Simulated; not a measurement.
# Hf4Ti: one candidate of a structure search, part 2 of 3

Where does this trial cell of Hf4Ti go when cell and atoms are let free?

DFT PBE, scalar-relativistic, plane waves, PAW.

## 3. Coarse relaxation

input.yaml

```yaml
crystal:
  lattice:
    - [-2.81132709, 2.81132709, 2.81132709]
    - [2.81132709, -2.81132709, 2.81132709]
    - [2.81132709, 2.81132709, -2.81132709]
  atoms:
    - { symbol: Hf, position: [0.0, 0.0, 0.5] }
    - { symbol: Hf, position: [0.5, 0.0, 0.0] }
    - { symbol: Hf, position: [0.5, 0.5, 0.5] }
    - { symbol: Hf, position: [0.0, 0.5, 0.0] }
    - { symbol: Ti, position: [0.0, 0.0, 0.0] }
basis:
  ecutwfc: 420
kpoints:
  mp_grid: { grid: [4, 4, 4] }
hamiltonian:
  xc: pbe
scf:
  occupations: { method: gaussian, width: 0.1 }
  lower_state_search: "off"
output:
  forces: true
  stress: true
  eigenvalues: true
relax:
  adjacent_minimum: "off"
  f_tol: 0.04
  max_steps: 70
  cell: { stress_tol: 0.4 }
```

Command:

```console
$ dft run input.yaml --threads 1 --pin off --max-ram 2048MiB --backend cpu --events-out ev --progress --plain --runs-dir out
```

The log of the run:

```text
Warning: RAYON_NUM_THREADS=1 ignored (pool sized by the plan → 1); use --threads N
Engine: dft, aarch64-unknown-linux-gnu
Pseudopotentials: kind: paw
Pseudopotential: Hf, paw, valence charge 26, recommended cutoff 420 eV (normal), Hf.paw
Pseudopotential: Ti, paw, valence charge 12, recommended cutoff 420 eV (normal), Ti.paw
Functional definition: PBE
  parameter kappa = 0.804
  parameter beta = 0.06672455060314922
  exchange = pbe_x(kappa = kappa, mu = beta*pi^2/3)
  correlation = pbe_c(beta = beta)
Crystal: 5 atoms, lattice volume = 88.878 Å³
Basis set: ecut = 420 eV, 1745 PW (Γ), exchange–correlation on 72×72×72 points (8 copies of the dense FFT grid, shifted against one another)
Bands: 70, of which v1, the nominal top of the filled ones, is band 58 counted from 1 (57 counted from 0)
Symmetry: 48 space group operations
Space group: Im-3m (ITA 229), of the structure as read, at distance tolerance 4.5e-5 Å
k-points: 8 of 64
Non-local potential: Hf, projectors of the file, l = 0: 3, l = 1: 2, l = 2: 2, l = 3: 3
Non-local potential: Ti, projectors of the file, l = 0: 3, l = 1: 2, l = 2: 3, l = 3: 1
PAW form: soft (Blöchl's): semilocal exchange-correlation on the pseudo side does not see the compensation charge
PAW one-centre angular grid: Hf, 590 points (default); XC on 64 Gauss nodes
PAW one-centre angular grid: Ti, 590 points (default); XC on 64 Gauss nodes
Initial density: superposition of atomic densities (neutral atoms: chi_scale 0, normalization atom), corrected by the library's trained network
Initial wavefunctions: pseudopotential atomic-orbital guess
Functional: x = pbe(κ = 0.804, μ = 0.2195149727645171), c = pbe(β = 0.06672455060314922)
SCF iter   1: F=—  HF=-65376.692762 eV  |F-HF|=—  |Δ(HF+E_count)|=         —  Δρ=6.72e-3  dr2=2.62e-2  ethr=1.77e-3  ⟨swp⟩=4.6  Hψ=1679  notcnv=0
preconditioner: auto → Kerker (q_TF=auto, 2.852 Å⁻¹)  [metal: Δε(μ)=0.061 eV  Ē_g=17.565 eV  σ=0.100 eV  W_gap=0.31  n_scr=42 (ndim 8)  ℏωp=40.6 eV  f_vac=0.000  D(μ)=10.05/eV (n_scr^D=140)]
SCF iter   2: F=—  HF=-65376.684051 eV  |F-HF|=—  |Δ(HF+E_count)|=   8.71e-3  Δρ=3.76e-3  dr2=7.42e-3  ethr=2.25e-5  ⟨swp⟩=2.0  Hψ=773  notcnv=0  defer=2
SCF iter   3: F=—  HF=-65376.683406 eV  |F-HF|=—  |Δ(HF+E_count)|=   6.44e-4  Δρ=6.98e-4  dr2=3.28e-4  ethr=6.39e-6  ⟨swp⟩=2.1  Hψ=946  notcnv=0  defer=2
SCF iter   4: F=—  HF=-65376.683042 eV  |F-HF|=—  |Δ(HF+E_count)|=   3.64e-4  Δρ=3.78e-4  dr2=7.87e-5  ethr=2.83e-7  ⟨swp⟩=2.1  Hψ=984  notcnv=0  defer=2
SCF iter   5: F=—  HF=-65376.683077 eV  |F-HF|=—  |Δ(HF+E_count)|=   3.52e-5  Δρ=7.80e-5  dr2=5.98e-6  ethr=6.78e-8  ⟨swp⟩=2.0  Hψ=827  notcnv=0  defer=2
SCF iter   6: F=—  HF=-65376.683077 eV  |F-HF|=—  |Δ(HF+E_count)|=   1.47e-7  Δρ=1.60e-5  dr2=2.43e-7  ethr=5.15e-9  ⟨swp⟩=2.6  Hψ=1069  notcnv=0  defer=2
SCF iter   7: F=-65376.683077 eV  HF=-65376.683077 eV  |F-HF|=4.64e-8  |Δ(HF+E_count)|=   3.17e-8  Δρ=5.79e-6  dr2=5.28e-8  ethr=8.62e-11  ⟨swp⟩=11.0  Hψ=3272  notcnv=0
SCF 1 converged in 7 iterations: F = -65376.683077 eV  dr2 = 5.28e-8
relax step   1: F+E_penalty+E_count = -65376.68307693 eV  Δ(F+E_penalty+E_count) = +0.000e0 eV  max|allowed force component| = 1.048e-28 eV/Å  Δτ_max = 0.0000 Å  P = +42.305 GPa  Ω = 88.878 Å³  (7 SCF iters, dr2 threshold 1.00e-7 eV, accepted)
Crystal: 5 atoms, lattice volume = 102.520 Å³
Basis set: ecut = 420 eV, 1985 PW (Γ), exchange–correlation on 72×72×72 points (8 copies of the dense FFT grid, shifted against one another)
Initial density: handed on by an earlier stage of this run
Initial wavefunctions: those handed on with the density
iter 1 solved again at ethr=1.69e-3 eV; its pass at ethr=3.10e-3 eV (dr2=1.95e0 eV) is discarded
SCF iter   1: F=—  HF=-65379.482545 eV  |F-HF|=—  |Δ(HF+E_count)|=         —  Δρ=2.84e-2  dr2=1.95e0  ethr=1.69e-3  ⟨swp⟩=1.1  Hψ=2971  notcnv=0
preconditioner: auto → Resta (q_TF=auto, 2.785 Å⁻¹)  ε∞=5.7  [insulator: Δε(μ)=0.180 eV  Ē_g=17.491 eV  σ=0.100 eV  W_gap=0.59  n_scr=42 (ndim 8)  ℏωp=37.8 eV  f_vac=0.000  D(μ)=5.03/eV (n_scr^D=42)  ε∞_Penn≈5.7]
SCF iter   2: F=—  HF=-65379.265952 eV  |F-HF|=—  |Δ(HF+E_count)|=   2.17e-1  Δρ=1.12e-2  dr2=3.35e-1  ethr=1.68e-3  ⟨swp⟩=2.2  Hψ=684  notcnv=0
preconditioner: auto → Kerker (q_TF=auto, 2.785 Å⁻¹)  [metal: Δε(μ)=0.171 eV  Ē_g=17.387 eV  σ=0.100 eV  W_gap=0.50  n_scr=42 (ndim 8)  ℏωp=37.8 eV  f_vac=0.000  D(μ)=6.19/eV (n_scr^D=54)]
SCF iter   3: F=—  HF=-65379.231952 eV  |F-HF|=—  |Δ(HF+E_count)|=   3.40e-2  Δρ=3.65e-3  dr2=1.70e-2  ethr=2.89e-4  ⟨swp⟩=2.4  Hψ=885  notcnv=0  defer=5
SCF iter   4: F=—  HF=-65379.228455 eV  |F-HF|=—  |Δ(HF+E_count)|=   3.50e-3  Δρ=2.34e-3  dr2=7.17e-3  ethr=1.46e-5  ⟨swp⟩=2.0  Hψ=973  notcnv=0  defer=5
SCF iter   5: F=—  HF=-65379.227966 eV  |F-HF|=—  |Δ(HF+E_count)|=   4.88e-4  Δρ=2.43e-3  dr2=1.25e-2  ethr=6.18e-6  ⟨swp⟩=2.0  Hψ=985  notcnv=0  defer=5
SCF iter   6: F=—  HF=-65379.226756 eV  |F-HF|=—  |Δ(HF+E_count)|=   1.21e-3  Δρ=5.03e-4  dr2=5.41e-4  ethr=6.18e-6  ⟨swp⟩=2.0  Hψ=627  notcnv=0  defer=5
SCF iter   7: F=—  HF=-65379.226725 eV  |F-HF|=—  |Δ(HF+E_count)|=   3.14e-5  Δρ=1.63e-4  dr2=7.52e-5  ethr=4.67e-7  ⟨swp⟩=1.9  Hψ=880  notcnv=0  defer=5
SCF iter   8: F=—  HF=-65379.226717 eV  |F-HF|=—  |Δ(HF+E_count)|=   7.43e-6  Δρ=2.71e-5  dr2=1.03e-6  ethr=6.48e-8  ⟨swp⟩=2.8  Hψ=909  notcnv=0  defer=4
SCF iter   9: F=-65379.226717 eV  HF=-65379.226717 eV  |F-HF|=1.42e-7  |Δ(HF+E_count)|=   1.51e-7  Δρ=1.03e-5  dr2=1.87e-7  ethr=4.31e-10  ⟨swp⟩=9.0  Hψ=2567  notcnv=0
SCF 2 converged in 9 iterations: F = -65379.226717 eV  dr2 = 1.87e-7
relax step   2: F+E_penalty+E_count = -65379.22671704 eV  Δ(F+E_penalty+E_count) = -2.544e0 eV  max|allowed force component| = 4.333e-29 eV/Å  Δτ_max = 0.0000 Å  P = +19.286 GPa  Ω = 102.520 Å³  energy of the carried Pulay correction = -5.464e-3 eV  (9 SCF iters, dr2 threshold 5.00e-7 eV, accepted)
Crystal: 5 atoms, lattice volume = 117.580 Å³
Basis set: ecut = 420 eV, 2315 PW (Γ), exchange–correlation on 72×72×72 points (8 copies of the dense FFT grid, shifted against one another)
iter 1 solved again at ethr=1.39e-3 eV; its pass at ethr=3.10e-3 eV (dr2=1.61e0 eV) is discarded
SCF iter   1: F=—  HF=-65380.439780 eV  |F-HF|=—  |Δ(HF+E_count)|=         —  Δρ=2.25e-2  dr2=1.61e0  ethr=1.39e-3  ⟨swp⟩=1.0  Hψ=2955  notcnv=0
preconditioner: auto → Resta (q_TF=auto, 2.722 Å⁻¹)  ε∞=5.1  [insulator: Δε(μ)=0.145 eV  Ē_g=17.328 eV  σ=0.100 eV  W_gap=0.51  n_scr=42 (ndim 8)  ℏωp=35.3 eV  f_vac=0.000  D(μ)=5.03/eV (n_scr^D=42)  ε∞_Penn≈5.1]
SCF iter   2: F=—  HF=-65380.275003 eV  |F-HF|=—  |Δ(HF+E_count)|=   1.65e-1  Δρ=6.80e-3  dr2=1.64e-1  ethr=1.39e-3  ⟨swp⟩=2.2  Hψ=773  notcnv=0  defer=1
SCF iter   3: F=—  HF=-65380.260205 eV  |F-HF|=—  |Δ(HF+E_count)|=   1.48e-2  Δρ=3.38e-3  dr2=2.18e-2  ethr=1.41e-4  ⟨swp⟩=2.0  Hψ=699  notcnv=0  defer=1
SCF iter   4: F=—  HF=-65380.259120 eV  |F-HF|=—  |Δ(HF+E_count)|=   1.08e-3  Δρ=1.03e-3  dr2=2.06e-3  ethr=1.88e-5  ⟨swp⟩=2.0  Hψ=976  notcnv=0  defer=1
SCF iter   5: F=—  HF=-65380.258194 eV  |F-HF|=—  |Δ(HF+E_count)|=   9.26e-4  Δρ=1.46e-3  dr2=5.92e-3  ethr=1.77e-6  ⟨swp⟩=2.0  Hψ=921  notcnv=0  defer=1
SCF iter   6: F=—  HF=-65380.257654 eV  |F-HF|=—  |Δ(HF+E_count)|=   5.40e-4  Δρ=2.73e-4  dr2=1.97e-4  ethr=1.77e-6  ⟨swp⟩=2.1  Hψ=687  notcnv=0  defer=1
SCF iter   7: F=—  HF=-65380.257640 eV  |F-HF|=—  |Δ(HF+E_count)|=   1.43e-5  Δρ=5.88e-5  dr2=4.55e-6  ethr=1.70e-7  ⟨swp⟩=2.1  Hψ=924  notcnv=0  defer=1
SCF iter   8: F=—  HF=-65380.257642 eV  |F-HF|=—  |Δ(HF+E_count)|=   1.79e-6  Δρ=8.46e-5  dr2=9.51e-6  ethr=3.92e-9  ⟨swp⟩=2.0  Hψ=979  notcnv=0  defer=1
SCF iter   9: F=—  HF=-65380.257640 eV  |F-HF|=—  |Δ(HF+E_count)|=   1.87e-6  Δρ=4.75e-5  dr2=3.42e-6  ethr=3.92e-9  ⟨swp⟩=2.0  Hψ=895  notcnv=0  defer=1
SCF iter  10: F=-65380.257639 eV  HF=-65380.257639 eV  |F-HF|=2.25e-8  |Δ(HF+E_count)|=   4.91e-7  Δρ=3.17e-6  dr2=2.44e-8  ethr=4.31e-10  ⟨swp⟩=7.5  Hψ=2801  notcnv=0
SCF 3 converged in 10 iterations: F = -65380.257639 eV  dr2 = 2.44e-8
relax step   3: F+E_penalty+E_count = -65380.25763937 eV  Δ(F+E_penalty+E_count) = -1.031e0 eV  max|allowed force component| = 4.312e-29 eV/Å  Δτ_max = 0.0000 Å  P = +3.900 GPa  Ω = 117.580 Å³  energy of the carried Pulay correction = -1.067e-2 eV  (10 SCF iters, dr2 threshold 5.00e-7 eV, accepted)
[... 14 lines left out ...]
relax step   4: F+E_penalty+E_count = -65380.30444533 eV  Δ(F+E_penalty+E_count) = -4.681e-2 eV  max|allowed force component| = 3.618e-29 eV/Å  Δτ_max = 0.0000 Å  P = -1.658 GPa  Ω = 125.190 Å³  energy of the carried Pulay correction = -1.302e-2 eV  (8 SCF iters, dr2 threshold 5.00e-7 eV, accepted)
[... 11 lines left out ...]
relax step   5: F+E_penalty+E_count = -65380.31777265 eV  Δ(F+E_penalty+E_count) = -1.333e-2 eV  max|allowed force component| = 2.491e-28 eV/Å  Δτ_max = 0.0000 Å  P = -0.032 GPa  Ω = 122.819 Å³  energy of the carried Pulay correction = -1.230e-2 eV  (6 SCF iters, dr2 threshold 5.00e-7 eV, accepted)
[... 12 lines left out ...]
relax step   6: F+E_penalty+E_count = -65380.36229648 eV  Δ(F+E_penalty+E_count) = -4.452e-2 eV  max|allowed force component| = 2.642e-28 eV/Å  Δτ_max = 0.0000 Å  P = +0.754 GPa  Ω = 122.819 Å³  stress off target by 7.54e-1 GPa  SCF on the basis re-selected at this cell (its energy is not comparable with the rows above)  (7 SCF iters)
[... 12 lines left out ...]
relax step   7: F+E_penalty+E_count = -65380.36495131 eV  Δ(F+E_penalty+E_count) = -2.655e-3 eV  max|allowed force component| = 1.262e-28 eV/Å  Δτ_max = 0.0000 Å  P = +0.104 GPa  Ω = 123.901 Å³  energy of the carried Pulay correction = -2.260e-4 eV  (6 SCF iters, dr2 threshold 5.00e-7 eV, accepted)
iter 1 solved again at ethr=8.35e-8 eV; its pass at ethr=3.10e-3 eV (dr2=9.69e-5 eV) is discarded
SCF iter   1: F=—  HF=-65380.365126 eV  |F-HF|=—  |Δ(HF+E_count)|=         —  Δρ=4.31e-5  dr2=5.52e-7  ethr=8.35e-8  ⟨swp⟩=3.5  Hψ=3283  notcnv=0
preconditioner: auto → Resta (q_TF=auto, 2.698 Å⁻¹)  ε∞=5.0  [insulator: Δε(μ)=0.101 eV  Ē_g=17.236 eV  σ=0.100 eV  W_gap=0.52  n_scr=42 (ndim 8)  ℏωp=34.3 eV  f_vac=0.000  D(μ)=8.02/eV (n_scr^D=78)  ε∞_Penn≈5.0]
SCF iter   2: F=—  HF=-65380.365129 eV  |F-HF|=—  |Δ(HF+E_count)|=   2.66e-6  Δρ=2.38e-5  dr2=2.04e-7  ethr=4.76e-10  ⟨swp⟩=2.6  Hψ=1098  notcnv=0
SCF iter   3: F=—  HF=-65380.365131 eV  |F-HF|=—  |Δ(HF+E_count)|=   1.88e-6  Δρ=1.14e-5  dr2=6.18e-8  ethr=1.76e-10  ⟨swp⟩=2.0  Hψ=809  notcnv=0
SCF iter   4: F=—  HF=-65380.365132 eV  |F-HF|=—  |Δ(HF+E_count)|=   5.19e-7  Δρ=2.09e-6  dr2=5.91e-9  ethr=5.33e-11  ⟨swp⟩=2.8  Hψ=889  notcnv=0
iter 5 did not close the SCF: its close was put off for the readings that it lacked (scf_convergence_deferred on its scf_iter line)
SCF iter   5: F=-65380.365132 eV  HF=-65380.365132 eV  |F-HF|=2.18e-11  |Δ(HF+E_count)|=   9.04e-9  Δρ=4.77e-7  dr2=3.48e-10  ethr=5.10e-12  ⟨swp⟩=2.1  Hψ=824  notcnv=0
SCF iter   6: F=-65380.365132 eV  HF=-65380.365132 eV  |F-HF|=1.46e-11  |Δ(HF+E_count)|=  2.04e-10  Δρ=7.55e-8  dr2=6.84e-12  ethr=1.00e-12  ⟨swp⟩=3.4  Hψ=2252  notcnv=0
SCF 8 converged in 6 iterations: F = -65380.365132 eV  dr2 = 6.84e-12
relax step   8: F+E_penalty+E_count = -65380.36513154 eV  Δ(F+E_penalty+E_count) = -1.802e-4 eV  max|allowed force component| = 1.254e-28 eV/Å  Δτ_max = 0.0000 Å  P = +0.102 GPa  Ω = 123.901 Å³  stress off target by 1.02e-1 GPa  SCF on the basis re-selected at this cell (its energy is not comparable with the rows above)  (6 SCF iters)
basis re-selected at this cell: Δ(F+E_penalty+E_count) = -1.802e-4 eV, ΔP = -0.002 GPa vs the last step (what re-selecting the basis moved, of the pressure what is left beyond the Pulay correction that the steps carried, after the strain that the cell walked since its last selection, with what the two solves' SCF thresholds leave and, on support functions, any second-order correction that the steps lacked; it is no measure of the basis error at this ecutwfc). This SCF's stress stands 1.02e-1 GPa from its target on what of the cell is left free (relax.cell.stress_tol is 4.00e-1 GPa) and its largest allowed force component is 1.25e-28 eV/Å (relax.f_tol is 4.00e-2 eV/Å): within both
SCF converged after 6 iterations
Free energy (F): -65380.365132 eV
Harris-Foulkes:  -65380.365132 eV  (|F-HF|=1.46e-11)
Internal energy: -65380.325022 eV  (E = F + TS)
E sigma→0 (E₀):  -65380.345077 eV
Entropy (-TS):   -0.040110 eV (-8.022 meV/atom)
Fermi energy:    15.670454 eV
--- Per-component energies (eV) ---
  E_band       = -422.151788
  E_kinetic    = 1975.273484
  E_local      = -24230.752134  (includes V_loc(G=0)·N_el)
  E_nonlocal   = -4967.814296
  E_hartree    = 11235.973539
  E_xc         = -1296.564984
  E_vxc        = -1184.897744  (∫ρ·V_xc dr)
  E_paw        = -28760.040037  (= ΣΔE_a)
  E_vpaw       = 5514.091742  (= ΣTr[D̂ρ^β])
  E_aug_tail   = 0.000116  (compensation charges beyond the density's cutoff)
  E_ewald      = -19336.400709
  E_smearing   = -0.040110  (= −TS)
  E_closure    = -0.000000  (closes the sum)
  Σ components = -65380.365132   (vs F -65380.365132, Δ=0.00e0)
--- Forces (eV/Å), atoms counted from 1 ---
  atom   1  Hf     0.00000000    -0.00000000    -0.00000000
  atom   2  Hf     0.00000000     0.00000000    -0.00000000
  atom   3  Hf     0.00000000     0.00000000     0.00000000
  atom   4  Hf     0.00000000    -0.00000000     0.00000000
  atom   5  Ti    -0.00000000    -0.00000000     0.00000000
  max |Σ_I F_I| component: 4.38e-28 eV/Å
--- Stress (GPa, compression-positive) ---
        0.102029      -0.000000      -0.000000
       -0.000000       0.102029       0.000000
        0.000000      -0.000000       0.102029
  P = ⅓ Tr σ = 0.1020 GPa (1.020 kbar)
--- Band table (eV; the first three rows and the last of 8) ---
  k-point 0: bands = ["-46.2903", "-46.2430", "-46.2430", "-46.2430", "-40.4027", "-16.9576", "-16.9576", "-16.9576", "-15.1645", "-15.1645", "-15.1645", "-15.0068", "-15.0068", "-15.0068", "-14.6867", "-14.6867", "-14.6867", "-14.6821", "-14.6821", "-14.6360", "3.7237", "3.7237", "3.7237", "3.7248", "3.7248", "3.7248", "3.7427", "3.7427", "3.7427", "3.7427", "3.7427", "3.7427", "3.7498", "3.7572", "3.7572", "3.7572", "3.7622", "3.7664", "3.7664", "3.7664", "3.7774", "3.7774", "3.7774", "3.7838", "3.7838", "3.7975", "3.8021", "3.8021", "9.3370", "12.7537", "12.7537", "13.2756", "13.3538", "13.3538", "13.3538", "14.2616", "14.2616", "16.6205", "16.6205", "16.6205", "18.3139", "18.3139", "18.3139", "18.7487", "18.7487", "18.7487", "18.8297", "18.8297", "18.8297", "19.2199"]
  k-point 1: bands = ["-46.2832", "-46.2497", "-46.2431", "-46.2430", "-40.4036", "-16.9543", "-16.9149", "-16.8798", "-15.1467", "-15.1398", "-15.0941", "-15.0321", "-14.9940", "-14.9747", "-14.7895", "-14.7529", "-14.7338", "-14.7319", "-14.6951", "-14.6638", "3.7255", "3.7260", "3.7271", "3.7277", "3.7299", "3.7317", "3.7418", "3.7429", "3.7432", "3.7447", "3.7460", "3.7475", "3.7489", "3.7539", "3.7548", "3.7580", "3.7609", "3.7623", "3.7639", "3.7696", "3.7709", "3.7718", "3.7788", "3.7792", "3.7804", "3.7900", "3.7914", "3.7976", "9.9922", "12.9969", "13.1657", "13.2125", "13.6720", "13.8405", "13.8597", "14.5809", "14.6027", "16.1189", "16.2418", "16.7135", "16.8200", "17.2191", "17.2683", "17.6051", "17.7197", "18.0146", "19.0200", "19.0414", "19.1680", "19.4042"]
  k-point 2: bands = ["-46.2666", "-46.2660", "-46.2432", "-46.2431", "-40.4046", "-16.9511", "-16.8701", "-16.7939", "-15.1606", "-15.1154", "-14.9711", "-14.9661", "-14.9551", "-14.9283", "-14.9191", "-14.9040", "-14.8439", "-14.7919", "-14.7074", "-14.6699", "3.7273", "3.7284", "3.7295", "3.7312", "3.7397", "3.7408", "3.7427", "3.7445", "3.7450", "3.7453", "3.7472", "3.7489", "3.7496", "3.7503", "3.7579", "3.7611", "3.7613", "3.7626", "3.7627", "3.7631", "3.7654", "3.7679", "3.7705", "3.7713", "3.7779", "3.7785", "3.7879", "3.7892", "11.4052", "11.8667", "13.5749", "14.0816", "14.3633", "14.4507", "14.6089", "14.8296", "15.1793", "15.6224", "15.8312", "15.9559", "16.0838", "16.1038", "16.2670", "17.2029", "17.3369", "17.9290", "18.3380", "18.6844", "18.9893", "19.0605"]
  k-point 7: bands = ["-46.2658", "-46.2658", "-46.2658", "-46.2206", "-40.4064", "-16.7901", "-16.7901", "-16.7901", "-15.2219", "-15.2219", "-15.1959", "-15.1083", "-15.1083", "-15.1083", "-14.7202", "-14.7202", "-14.7202", "-14.6954", "-14.6954", "-14.6954", "3.7136", "3.7152", "3.7275", "3.7275", "3.7313", "3.7313", "3.7363", "3.7383", "3.7383", "3.7383", "3.7434", "3.7434", "3.7434", "3.7541", "3.7541", "3.7541", "3.7596", "3.7596", "3.7596", "3.7724", "3.7724", "3.7724", "3.7908", "3.7908", "3.7908", "3.7978", "3.7978", "3.7978", "12.3495", "12.3495", "12.3495", "14.5085", "14.5085", "14.6954", "14.6954", "14.6954", "14.7988", "15.1833", "15.1833", "15.1833", "16.6542", "16.6542", "16.6542", "17.8214", "17.8214", "17.9312", "17.9312", "17.9312", "18.1839", "18.1839"]
--- Relaxed structure (6 steps of the walk, 6 accepted, 2 SCFs on fresh bases) ---
  F+E_penalty+E_count = -65380.36513154 eV   max|allowed force component| = 1.254e-28 eV/Å   (the final SCF, on the basis selected at the relaxed cell)
  cell:  # Å, volume = 123.9008 Å³
    - [-3.1405430372367533, 3.1405430372367538, 3.1405430372367538]
    - [3.1405430372367533, -3.1405430372367538, 3.1405430372367538]
    - [3.1405430372367533, 3.1405430372367538, -3.1405430372367538]
  atoms:
    - { symbol: Hf, position: [0.0, 0.0, 0.49999999999999994] }
    - { symbol: Hf, position: [0.49999999999999994, 0.0, 0.0] }
    - { symbol: Hf, position: [0.49999999999999994, 0.49999999999999994, 0.49999999999999994] }
    - { symbol: Hf, position: [0.0, 0.49999999999999994, 0.0] }
    - { symbol: Ti, position: [-5.1151205312426955e-34, 1.863365336379927e-33, 1.00475581863594e-33] }
```

Run time: 66 s. Hardware: 1 thread of Arm Neoverse N1, shared host; peak memory 0.45 GiB.

Step by step:

```
step  E - E(step 1) (eV/cell)  largest force component (eV/Å)  pressure (GPa)  volume (Å³)
   1                   0.0000                          0.0000           42.30        88.88
   2                  -2.5436                          0.0000           19.29       102.52
   3                  -3.5746                          0.0000            3.90       117.58
   4                  -3.6214                          0.0000           -1.66       125.19
   5                  -3.6347                          0.0000           -0.03       122.82
   6                  -3.6792                          0.0000            0.75       122.82
   7                  -3.6819                          0.0000            0.10       123.90
   8                  -3.6821                          0.0000            0.10       123.90
```

Step 1 is the start. Steps 6, 8 each repeat the geometry before them on a plane-wave basis chosen anew, so the energy can jump there without any move.

Lengths and angles in the start's conventional setting:

|  | before | after | change |
| --- | --- | --- | --- |
| a (Å) | 5.623 | 6.281 | +11.7 % |
| b (Å) | 5.623 | 6.281 | +11.7 % |
| c (Å) | 5.623 | 6.281 | +11.7 % |
| volume (Å³/atom) | 17.78 | 24.78 | +39.4 % |
| shortest distance (Å) | 2.435 | 2.720 | +11.7 % |
| space group (0.01 Å) | Im-3m | Im-3m | same |

The run keeps the 48 symmetry operations of the start, so it could not have lowered the symmetry.

(Part 2 of 3 ends here.)
